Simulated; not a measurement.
# N on Ag (111), part 2 of 2

Aim: for Ag, find where and how strongly N adsorbs.

DFT PBEsol, scalar-relativistic, plane waves, PAW.

### 4 Start: N, hollow (nearest Ag)

File input.yaml:

```yaml
crystal:
  lattice:
    - [2.866903682, 0.0, 0.0]
    - [-1.433451841, 2.4828114189, 0.0]
    - [0.0, 0.0, 26.0224511627]
  atoms:
    - { symbol: Ag, position: [0.6666666667, 0.3333333333, 0.3266410203] }
    - { symbol: Ag, position: [0.3333333333, 0.6666666667, 0.4165947699] }
    - { symbol: Ag, position: [0.0, 0.0, 0.5051670358] }
    - { symbol: Ag, position: [0.6666666667, 0.3333333333, 0.5942154382] }
    - { symbol: "N", position: [0.0, 0.0, 0.6480151357] }
basis:
  ecutwfc: 420
kpoints:
  mp_grid: { grid: [12, 12, 1] }
hamiltonian:
  xc: pbesol
scf:
  occupations: { method: gaussian, width: 0.1 }
output:
  forces: true
  eigenvalues: true
  write_density: true
  write_potential: true
  elf: true
  volumetric_format: npy
relax:
  adjacent_minimum: "off"
  f_tol: 0.03
  max_steps: 70
  constraints: [{ sites: [0, 1] }]
efield:
  axis: 3
  dipole_correction: true
  ramp_width: 0.04
```

Run with:

```bash
$ dft run input.yaml --threads 2 --pin off --max-ram 5120MiB --backend cpu --events-out ev --progress --plain --runs-dir out
```

The program printed:

```text
Warning: RAYON_NUM_THREADS=2 ignored (pool sized by the plan → 2); use --threads N
Engine: dft, aarch64-unknown-linux-gnu
Pseudopotentials: kind: paw
Pseudopotential: Ag, paw, valence charge 19, recommended cutoff 420 eV (normal), Ag.paw
Pseudopotential: N, paw, valence charge 5, recommended cutoff 420 eV (normal), N.paw
Functional definition: PBEsol
  exchange = pbesol_x
  correlation = pbesol_c
Crystal: 5 atoms, lattice volume = 185.227 Å³
Basis set: ecut = 420 eV, 3639 PW (Γ), exchange–correlation on 40×40×360 points (8 copies of the dense FFT grid, shifted against one another)
Bands: 49, of which v1, the nominal top of the filled ones, is band 41 counted from 1 (40 counted from 0)
Symmetry: 6 space group operations
Space group: P3m1 (ITA 156), of the structure as read, at distance tolerance 5.7e-5 Å
k-points: 19 of 144 (time reversal used)
Non-local potential: Ag, projectors of the file, l = 0: 3, l = 1: 2, l = 2: 2, l = 3: 1
Non-local potential: N, projectors of the file, l = 0: 2, l = 1: 2, l = 2: 1
PAW form: soft (Blöchl's): semilocal exchange-correlation on the pseudo side does not see the compensation charge
PAW frozen core: Ag, regenerated for the run's functional, and the local potential with it (the file was generated under x = pbe(κ = 0.804, μ = 0.2195149727645171), c = pbe(β = 0.06672455060314922))
PAW frozen core: N, regenerated for the run's functional, and the local potential with it (the file was generated under x = pbe(κ = 0.804, μ = 0.2195149727645171), c = pbe(β = 0.06672455060314922))
PAW one-centre angular grid: Ag, 590 points (default); XC on 64 Gauss nodes
PAW one-centre angular grid: N, 110 points (default); XC on 64 Gauss nodes
Initial density: superposition of atomic densities (neutral atoms: chi_scale 0, normalization atom), corrected by the library's trained network
Initial wavefunctions: pseudopotential atomic-orbital guess
Functional: x = pbesol(κ = 0.804, μ = 0.12345679012345678), c = pbesol(β = 0.046)
SCF iter   1: F=—  HF=-30462.736655 eV  |F-HF|=—  |Δ(HF+E_count)|=         —  Δρ=1.81e-2  dr2=7.82e0  ethr=1.77e-3  p=-0.145 e·Å  D=-1.42e-1 V/Å  ΔV_dip=3.69 eV  dr2_dipole=3.64e0  V_vac-E_F(+/−)=7.88/4.20 eV  ⟨swp⟩=10.0  Hψ=4249  notcnv=0  defer=15
efield: sawtooth ramp at fractional position 0.9673 (placed from the atoms, in the widest stretch of the axis that holds none; the zero of the levels goes with the place), width 0.0400; the density the first Hamiltonian is built on has a dipole p = -0.145 e·Å; the dipole correction subtracts the counter field D = -1.42e-1 V/Å, which shifts the + side's vacuum level by +3.69 eV against the − side's; the planar-averaged density in the ramp window peaks in size at 3.9e-6 e/Å³
preconditioner: auto → LDOS  [metal: Δε(μ)=0.083 eV  Ē_g=9.550 eV  σ=0.100 eV  W_gap=0.41  n_scr=18 (ndim 8)  ℏωp=19.1 eV  f_vac=0.569  D(μ)=1.47/eV (n_scr^D=8)  β→1.0]
SCF iter   2: F=—  HF=-30462.887751 eV  |F-HF|=—  |Δ(HF+E_count)|=   1.51e-1  Δρ=2.69e-2  dr2=1.48e1  ethr=1.77e-3  p=-0.094 e·Å  D=-9.15e-2 V/Å  ΔV_dip=2.38 eV  dr2_dipole=6.04e0  V_vac-E_F(+/−)=7.36/4.98 eV  ⟨swp⟩=2.4  Hψ=1647  notcnv=0  defer=52
SCF iter   3: F=—  HF=-30462.609832 eV  |F-HF|=—  |Δ(HF+E_count)|=   2.78e-1  Δρ=1.25e-2  dr2=3.89e0  ethr=1.77e-3  p=-0.104 e·Å  D=-1.01e-1 V/Å  ΔV_dip=2.64 eV  dr2_dipole=1.64e0  V_vac-E_F(+/−)=7.38/4.74 eV  ⟨swp⟩=2.0  Hψ=1103  notcnv=0  defer=51
SCF iter   4: F=—  HF=-30462.568599 eV  |F-HF|=—  |Δ(HF+E_count)|=   4.12e-2  Δρ=4.38e-3  dr2=6.03e-1  ethr=1.77e-3  p=-0.115 e·Å  D=-1.12e-1 V/Å  ΔV_dip=2.91 eV  dr2_dipole=2.27e-1  V_vac-E_F(+/−)=7.49/4.58 eV  ⟨swp⟩=2.0  Hψ=980  notcnv=0  defer=48
SCF iter   5: F=—  HF=-30462.562524 eV  |F-HF|=—  |Δ(HF+E_count)|=   6.07e-3  Δρ=2.37e-3  dr2=1.72e-1  ethr=7.45e-4  p=-0.114 e·Å  D=-1.11e-1 V/Å  ΔV_dip=2.89 eV  dr2_dipole=6.36e-2  V_vac-E_F(+/−)=7.45/4.56 eV  ⟨swp⟩=1.1  Hψ=1035  notcnv=0  defer=46
SCF iter   6: F=—  HF=-30462.559714 eV  |F-HF|=—  |Δ(HF+E_count)|=   2.81e-3  Δρ=7.41e-4  dr2=6.60e-3  ethr=2.12e-4  p=-0.113 e·Å  D=-1.11e-1 V/Å  ΔV_dip=2.88 eV  dr2_dipole=2.72e-3  V_vac-E_F(+/−)=7.40/4.53 eV  ⟨swp⟩=1.7  Hψ=1014  notcnv=0  defer=46
SCF iter   7: F=—  HF=-30462.558902 eV  |F-HF|=—  |Δ(HF+E_count)|=   8.12e-4  Δρ=6.94e-4  dr2=9.40e-3  ethr=8.15e-6  p=-0.114 e·Å  D=-1.11e-1 V/Å  ΔV_dip=2.89 eV  dr2_dipole=4.01e-3  V_vac-E_F(+/−)=7.41/4.51 eV  ⟨swp⟩=1.8  Hψ=1273  notcnv=0  defer=46
SCF iter   8: F=—  HF=-30462.558855 eV  |F-HF|=—  |Δ(HF+E_count)|=   4.67e-5  Δρ=4.60e-4  dr2=4.83e-3  ethr=8.15e-6  p=-0.114 e·Å  D=-1.12e-1 V/Å  ΔV_dip=2.90 eV  dr2_dipole=1.86e-3  V_vac-E_F(+/−)=7.41/4.50 eV  ⟨swp⟩=1.1  Hψ=896  notcnv=0  defer=47
SCF iter   9: F=—  HF=-30462.558811 eV  |F-HF|=—  |Δ(HF+E_count)|=   4.34e-5  Δρ=1.16e-4  dr2=2.65e-4  ethr=5.97e-6  p=-0.114 e·Å  D=-1.12e-1 V/Å  ΔV_dip=2.91 eV  dr2_dipole=7.89e-5  V_vac-E_F(+/−)=7.41/4.50 eV  ⟨swp⟩=1.0  Hψ=884  notcnv=0  defer=47
SCF iter  10: F=—  HF=-30462.558813 eV  |F-HF|=—  |Δ(HF+E_count)|=   1.49e-6  Δρ=3.34e-5  dr2=3.07e-5  ethr=3.28e-7  p=-0.114 e·Å  D=-1.12e-1 V/Å  ΔV_dip=2.91 eV  dr2_dipole=1.39e-5  V_vac-E_F(+/−)=7.42/4.51 eV  ⟨swp⟩=1.8  Hψ=912  notcnv=0  defer=47
SCF iter  11: F=-30462.558813 eV  HF=-30462.558814 eV  |F-HF|=1.28e-6  |Δ(HF+E_count)|=   1.35e-6  Δρ=2.05e-5  dr2=1.26e-6  ethr=2.78e-8  p=-0.114 e·Å  D=-1.12e-1 V/Å  ΔV_dip=2.91 eV  dr2_dipole=1.54e-7  V_vac-E_F(+/−)=7.42/4.51 eV  ⟨swp⟩=21.8  Hψ=8734  notcnv=0
SCF 1 converged in 11 iterations: F = -30462.558813 eV  dr2 = 1.26e-6
  Residual-converged pass: ⟨swp⟩=1.0  Hψ=1007  notcnv=0  max |occ|·‖R‖ = 7.1e-9 eV (tolerance 1.0e-8 eV)  dr2=1.26e-6  dr2_onsite=7.53e-8  max |Δocc| = 3.3e-11
relax step   1: F+E_penalty+E_count = -30462.55881304 eV  Δ(F+E_penalty+E_count) = +0.000e0 eV  max|allowed force component| = 1.027e0 eV/Å  Δτ_max = 0.0000 Å  (11 SCF iters, dr2 threshold 2.25e-5 eV, accepted)
[... 14 lines left out ...]
relax step   2: F+E_penalty+E_count = -30462.60579674 eV  Δ(F+E_penalty+E_count) = -4.698e-2 eV  max|allowed force component| = 5.979e-1 eV/Å  Δτ_max = 0.1192 Å  (7 SCF iters, dr2 threshold 6.59e-5 eV, accepted)
[... 12 lines left out ...]
relax step   3: F+E_penalty+E_count = -30462.62987932 eV  Δ(F+E_penalty+E_count) = -2.408e-2 eV  max|allowed force component| = 2.916e-1 eV/Å  Δτ_max = 0.1455 Å  (8 SCF iters, dr2 threshold 2.23e-5 eV, accepted)
[... 10 lines left out ...]
relax step   4: F+E_penalty+E_count = -30462.63579091 eV  Δ(F+E_penalty+E_count) = -5.912e-3 eV  max|allowed force component| = 1.326e-2 eV/Å  Δτ_max = 0.0426 Å  (7 SCF iters, dr2 threshold 2.02e-5 eV, accepted)
[... 8 lines left out ...]
relax step   5: F+E_penalty+E_count = -30462.63579227 eV  Δ(F+E_penalty+E_count) = -1.360e-6 eV  max|allowed force component| = 1.319e-2 eV/Å  Δτ_max = 0.0000 Å  (4 SCF iters, accepted)
WARN: The output density's exchange-correlation potential varies sharply where the density is thin. Do not read a vacuum level from v_tot or v_xc, or from such a field of the output density. On a cell that repeats whose density bears no net charge and no dipole along the vacuum's axis use v_es (v_loc + v_h of the components); under efield.dipole_correction with no amplitude use v_es + v_field, which holds any external_charges[].barrier, or the levels of the report's work_function block, which leave it out; under a non-zero efield.amplitude the vacuum is tilted and has no level; on a cell that repeats and bears such a dipole with no correction it is tilted too, and efield.dipole_correction with no amplitude gives each side of its ramp a level where efield: is served; in a cell that repeats whose density bears a net charge (total_charge, or a fill off its count) it is curved and has none; of a slab under crystal.periodic whose density bears no net charge use v_es, which has a level on each side, short of where the two are joined; of another it falls or rises all the way out and has none; of a slab beside external_charges read slab_vacuum_level instead, which it has where they leave it neutral. The grid or the basis barely resolves most such structure, and the values can differ between equally converged runs; as a rule a tighter scf.convergence.dr2_threshold does not remove it. Where the density itself ripples (under the LDA too) a higher basis.ecutwfc lessens it. The files hold the spikes' plane waves up to the density's cutoff. Files: v_tot_of_output_density and the like, and their columns of v_z.tsv (output.write_potential); v_xc_of_output_density and the like, and their columns of v_comp_z.tsv (output.write_potential_components). Measured: with its Gaussian average of σ = 0.25 Å subtracted twice, the exchange-correlation potential is over 0.1 eV at 18 of the grid points where the equally averaged density (valence and model cores) is under 1e-3 e/Å³, and 0.137 eV at the most among them, at an averaged density of 3.1e-7 e/Å³. The input density's (outcome.potential() and, of a run that writes arrays, v_tot and v_xc) is over 0.1 eV, so measured, at 267 points of its own thin density, 0.153 eV at the most. See output.write_potential in the manual, Limitations
SCF converged after 4 iterations
Free energy (F): -30462.635792 eV
Harris-Foulkes:  -30462.635792 eV  (|F-HF|=5.12e-9)
Internal energy: -30462.610905 eV  (E = F + TS)
E sigma→0 (E₀):  -30462.623349 eV
Entropy (-TS):   -0.024887 eV (-4.977 meV/atom)
Fermi energy:    3.160581 eV
Dipole field:    D = -0.102767 V/Å  (p = -0.105196 e·Å, saw-weighted, corrected)
Work function:   Φ+ = 7.2159 eV   Φ− = 4.5417 eV
Levels:          The Fermi level and band energies are counted from a zero that moves with the ramp; work functions are not
--- Per-component energies (eV) ---
  E_band       = -2050.368401
  E_kinetic    = 2230.504432
  E_local      = -149881.974590  (includes V_loc(G=0)·N_el)
  E_nonlocal   = 375.914919
  E_hartree    = 73948.358937
  E_xc         = -791.880392
  E_vxc        = -1010.263159  (∫ρ·V_xc dr)
  E_paw        = -15456.827895  (= ΣΔE_a)
  E_vpaw       = -1658.170340  (= ΣTr[D̂ρ^β])
  E_aug_tail   = 0.001287  (compensation charges beyond the density's cutoff)
  E_efield     = 0.005405  (sawtooth field / dipole correction)
  E_vefield    = -3.047820  (∫n·V_field dr)
  E_ewald      = 59111.967936
  E_core_change = 1.319055  (= ΣΔE_core)
  E_smearing   = -0.024887  (= −TS)
  E_closure    = -0.000000  (closes the sum)
  Σ components = -30462.635792   (vs F -30462.635792, Δ=0.00e0)
--- Forces (eV/Å), atoms counted from 1 ---
  atom   1  Ag     0.00000000    -0.00000000     0.05225747
  atom   2  Ag    -0.00000000     0.00000000    -0.06632076
  atom   3  Ag    -0.00000000    -0.00000000     0.01318747
  atom   4  Ag     0.00000000     0.00000000     0.01054375
  atom   5  N      0.00000000    -0.00000000    -0.00977980
  max |Σ_I F_I| component: 1.12e-4 eV/Å
--- Band table (eV; the first three rows and the last of 19) ---
  k-point 0: bands = ["-90.0197", "-88.7360", "-88.6735", "-88.4404", "-53.4785", "-53.4355", "-53.4355", "-52.2731", "-52.1658", "-52.1657", "-52.1657", "-52.1011", "-52.1011", "-51.9257", "-51.8799", "-51.8799", "-12.0199", "-4.4229", "-4.1269", "-3.4477", "-3.2673", "-3.2673", "-3.0709", "-1.9549", "-1.9549", "-1.9208", "-1.5504", "-1.5504", "-1.5180", "-1.4374", "-1.4374", "-1.2331", "-1.2331", "-0.5312", "-0.5312", "-0.2462", "-0.2462", "-0.1228", "0.1905", "0.1905", "2.0042", "2.9672", "4.1959", "4.1959", "7.3363", "8.0280", "8.9964", "10.2304", "10.4724"]
[... 3 lines left out ...]
--- Relaxed structure (5 steps of the walk, 5 accepted, 0 SCFs on fresh bases) ---
  F+E_penalty+E_count = -30462.63579227 eV   max|allowed force component| = 1.319e-2 eV/Å
  atoms:
    - { symbol: Ag, position: [0.6666666666666666, 0.3333333333333333, 0.32664102030000003] }
    - { symbol: Ag, position: [0.3333333333333333, 0.6666666666666667, 0.41659476990000005] }
    - { symbol: Ag, position: [-2.3241070692495575e-17, -1.4802973661453342e-17, 0.5055483317307753] }
    - { symbol: Ag, position: [0.6666666666666666, 0.3333333333333333, 0.5984540331412322] }
    - { symbol: N, position: [-2.548959042621536e-17, -1.4802973661453342e-17, 0.6464640984757573] }
```

Wall time 47 s (2 threads of Arm Neoverse V1, shared host); peak memory 0.48 GiB.

The steps of the relaxation:

| step | E - E(step 1) (eV/cell) | largest force component (eV/Å) |
| --- | --- | --- |
| 1 | 0.0000 | 1.0271 |
| 2 | -0.0470 | 0.5979 |
| 3 | -0.0711 | 0.2916 |
| 4 | -0.0770 | 0.0133 |
| 5 | -0.0770 | 0.0132 |

Step 1 is the start.

Read from this run: work function 7.22 eV (top face), 4.54 eV (bottom face); dipole along +c -0.105 e·Å per cell.

Density in a lattice plane of the grid's cell (edges 2.87 and 26.02 Å, at 1.000 of the third edge), which holds Ag and N.

Ten even steps from ' ' (0.00 e/Å³) to '@' (19.02 e/Å³):
```
            
            
            
            
            
            
....      ..
            
            
@@==      ==
            
            
            
            
            
            
            
            
            
            
```
Columns run along the first of these edges and rows up along the second, over one cell in 6 and 20 even steps from the bottom left corner. Atoms in the plane (fractional): Ag at (1.00, 0.51), N at (1.00, 0.65).

ELF in the same plane.

Values, 12 rows by 6 columns:
```
0.00 0.00 0.00 0.00 0.00 0.00
0.00 0.00 0.00 0.00 0.00 0.00
0.01 0.00 0.00 0.00 0.00 0.00
0.90 0.88 0.49 0.06 0.49 0.88
0.17 0.16 0.23 0.29 0.23 0.16
0.83 0.61 0.28 0.17 0.28 0.61
0.19 0.18 0.29 0.38 0.29 0.18
0.20 0.18 0.27 0.36 0.27 0.18
0.06 0.06 0.07 0.07 0.07 0.06
0.00 0.00 0.00 0.00 0.00 0.00
0.00 0.00 0.00 0.00 0.00 0.00
0.00 0.00 0.00 0.00 0.00 0.00
```
Columns run along the first of these edges and rows up along the second, over one cell in 6 and 12 even steps from the bottom left corner. Atoms in the plane (fractional): Ag at (1.00, 0.51), N at (1.00, 0.65).

Both are smooth fields of the valence electrons: close to the nuclei they are not physical.

Outside the cores ELF peaks at 0.92 beside N, off the lines to its neighbours, 0.7 Å from N.

### 5 Start: N, bridge (Ag-Ag)

input.yaml, as its differences from that of step 4:

```diff
@@ -10,3 +10,3 @@
     - { symbol: Ag, position: [0.6666666667, 0.3333333333, 0.5942154382] }
-    - { symbol: "N", position: [0.0, 0.0, 0.6480151357] }
+    - { symbol: "N", position: [0.1666666667, -0.1666666667, 0.6564693739] }
 basis:
@@ -22,6 +22,2 @@
   eigenvalues: true
-  write_density: true
-  write_potential: true
-  elf: true
-  volumetric_format: npy
 relax:
```

Run with:

```bash
$ dft run input.yaml --threads 2 --pin off --max-ram 5120MiB --backend cpu --events-out ev --progress --plain --runs-dir out
```

The program printed:

```text
[... 134 lines left out ...]
SCF 9 converged in 9 iterations: F = -30462.701369 eV  dr2 = 3.37e-8
relax step   9: F+E_penalty+E_count = -30462.70136876 eV  Δ(F+E_penalty+E_count) = -3.718e-4 eV  max|allowed force component| = 8.872e-3 eV/Å  Δτ_max = 0.0448 Å  (9 SCF iters, accepted)
SCF converged after 9 iterations
Free energy (F): -30462.701369 eV
Harris-Foulkes:  -30462.701369 eV  (|F-HF|=5.93e-9)
Internal energy: -30462.678105 eV  (E = F + TS)
E sigma→0 (E₀):  -30462.689737 eV
Entropy (-TS):   -0.023263 eV (-4.653 meV/atom)
Fermi energy:    3.179170 eV
Dipole field:    D = -0.098888 V/Å  (p = -0.101225 e·Å, saw-weighted, corrected)
Work function:   Φ+ = 7.1218 eV   Φ− = 4.5484 eV
Levels:          The Fermi level and band energies are counted from a zero that moves with the ramp; work functions are not
--- Per-component energies (eV) ---
  E_band       = -2052.458915
  E_kinetic    = 2231.083247
  E_local      = -150859.505196  (includes V_loc(G=0)·N_el)
  E_nonlocal   = 375.557979
  E_hartree    = 74436.372746
  E_xc         = -792.239214
  E_vxc        = -1010.744177  (∫ρ·V_xc dr)
  E_paw        = -15456.558330  (= ΣΔE_a)
  E_vpaw       = -1657.722636  (= ΣTr[D̂ρ^β])
  E_aug_tail   = 0.001286  (compensation charges beyond the density's cutoff)
  E_efield     = 0.005005  (sawtooth field / dipole correction)
  E_vefield    = -3.911647  (∫n·V_field dr)
  E_ewald      = 59601.285316
  E_core_change = 1.319055  (= ΣΔE_core)
  E_smearing   = -0.023263  (= −TS)
  E_closure    = -0.000000  (closes the sum)
  Σ components = -30462.701369   (vs F -30462.701369, Δ=0.00e0)
--- Forces (eV/Å), atoms counted from 1 ---
  atom   1  Ag     0.00016464    -0.00009506     0.03118251
  atom   2  Ag    -0.00366551     0.00211628    -0.03168745
  atom   3  Ag     0.00482839    -0.00278767    -0.00726861
  atom   4  Ag    -0.00337148     0.00194653    -0.00109991
  atom   5  N      0.00200784    -0.00115923     0.00887165
  max |Σ_I F_I| component: 3.61e-5 eV/Å
--- Band table (eV; the first three rows and the last of 43) ---
  k-point 0: bands = ["-90.1083", "-88.7631", "-88.6634", "-88.4406", "-53.5498", "-53.5306", "-53.5302", "-52.2901", "-52.1913", "-52.1910", "-52.1628", "-52.0920", "-52.0918", "-51.9230", "-51.8810", "-51.8809", "-12.0810", "-4.4387", "-4.1918", "-3.4666", "-3.4198", "-3.4194", "-3.0663", "-2.0226", "-2.0222", "-1.9376", "-1.5342", "-1.5340", "-1.5160", "-1.4336", "-1.4325", "-1.2326", "-1.2321", "-0.5522", "-0.5435", "-0.2692", "-0.2654", "-0.1075", "0.1845", "0.1873", "2.0287", "2.9928", "4.2290", "4.2298", "7.4049", "8.1647", "9.0698", "10.1740", "10.5096"]
[... 3 lines left out ...]
--- Relaxed structure (9 steps of the walk, 9 accepted, 0 SCFs on fresh bases) ---
  F+E_penalty+E_count = -30462.70136876 eV   max|allowed force component| = 8.872e-3 eV/Å
  atoms:
    - { symbol: Ag, position: [0.6666666666999999, 0.3333333333, 0.32664102030000003] }
    - { symbol: Ag, position: [0.3333333333, 0.6666666667, 0.41659476990000005] }
    - { symbol: Ag, position: [-0.0014062075663716397, 0.0014062075663716395, 0.5057697851000311] }
    - { symbol: Ag, position: [0.6657137134767184, 0.3342862865232817, 0.5968596240566457] }
    - { symbol: N, position: [0.33231000035011893, -0.3323100003501189, 0.6441112653800577] }
```

It took 2.9 min on 2 threads of Arm Neoverse V1, shared host; peak memory 0.59 GiB.

Over 9 steps the energy fell by 0.463 eV, and no atom moved more than 0.88 Å.

This gives work function 7.12 eV (top face), 4.55 eV (bottom face); dipole along +c -0.101 e·Å per cell.

Plane-averaged electrostatic potential energy of an electron across the slab, counted from the Fermi level:

z (Å), V (eV) and a bar:
```
     2.60       4.55 ##########################
     2.89       4.55 ##########################
     3.47       4.55 ##########################
     3.76       4.55 ##########################
     4.34       4.55 ##########################
     4.63       4.55 ##########################
     4.92       4.54 ##########################
     5.49       4.53 ##########################
     5.78       4.51 ##########################
     6.36       4.38 ##########################
     6.65       4.20 ##########################
     6.94       3.79 #########################
     7.52       0.75 #####################
     7.81      -4.11 ##############
     8.39     -12.40 ##
     8.67     -12.01 ###
     9.25      -3.14 ###############
     9.54       0.51 #####################
     9.83       0.21 ####################
    10.41      -9.11 #######
    10.70     -12.43 ##
    11.28      -8.97 #######
    11.57      -3.75 ##############
    11.85       0.26 ####################
    12.43      -3.75 ##############
    12.72      -9.00 #######
    13.30     -12.51 ##
    13.59      -9.22 #######
    13.88      -4.05 ##############
    14.46       0.29 ####################
    14.75      -3.37 ###############
    15.32     -13.03 #
    15.61     -13.81 
    15.90     -11.42 ###
    16.48      -8.40 ########
    16.77      -8.07 ########
    17.35       2.80 ########################
    17.64       5.76 ############################
    18.22       6.95 ##############################
    18.50       7.06 ##############################
    18.79       7.10 ##############################
    19.37       7.12 ##############################
    19.66       7.12 ##############################
    20.24       7.12 ##############################
    20.53       7.12 ##############################
    20.82       7.12 ##############################
    21.40       7.12 ##############################
    21.69       7.12 ##############################
    22.26       7.12 ##############################
    22.55       7.12 ##############################
```

### 6 N: energies by site

The adsorption energy counts from the clean slab and the free N (-373.034 eV, from a separate run in a box, with its spin free); negative means bound. Places are fractions of a and b; there is one adsorbate per 7.1 Å². Heights count from the highest slab atom, and bonded means within 1.25 times the sum of covalent radii.

| start | ends at | E_ads (eV) | height (Å) | shortest contact (Å) | Δφ, top (eV) | Δ dipole (e·Å) |
| --- | --- | --- | --- | --- | --- | --- |
| top (Ag) at (0.67, 0.33) | (0.67, 0.33), 1 bonded | -0.54 | 1.98 | N–Ag 1.98 | +3.24 | -0.131 |
| hollow (nearest Ag) at (0.00, 0.00) | (0.00, 0.00), 3 bonded | -1.49 | 1.25 | N–Ag 2.07 | +2.60 | -0.106 |
| bridge (Ag-Ag) at (0.17, 0.83) | (0.33, 0.67), 3 bonded | -1.56 | 1.23 | N–Ag 2.06 | +2.51 | -0.102 |

### 7 Results

The summary covers parts 1 to 2.

```
     quantity                                                                 value
N: lowest end  E_ads -1.56 eV, from the bridge (Ag-Ag) start, 3 bonded, 1.23 Å high
```

What this shows: The strongest binding of N is 1.56 eV, a moderate chemical bond when counted from the free atom, not from the element's molecule or solid; the ends span 1.02 eV. On the way to the lowest end the anchoring atom slid 0.8 Å from where it was put. It raises the work function by 2.51 eV, as a dipole layer with its negative end outwards does. The slab runs have no spin polarisation, while the free adsorbate has its spin; a moment that survived on the surface would lower E_ads. A start on a symmetric site keeps its symmetry, so an end may be a saddle point and not a minimum. Spin polarisation is off in the runs that give these values; a magnetic solution could lie lower.
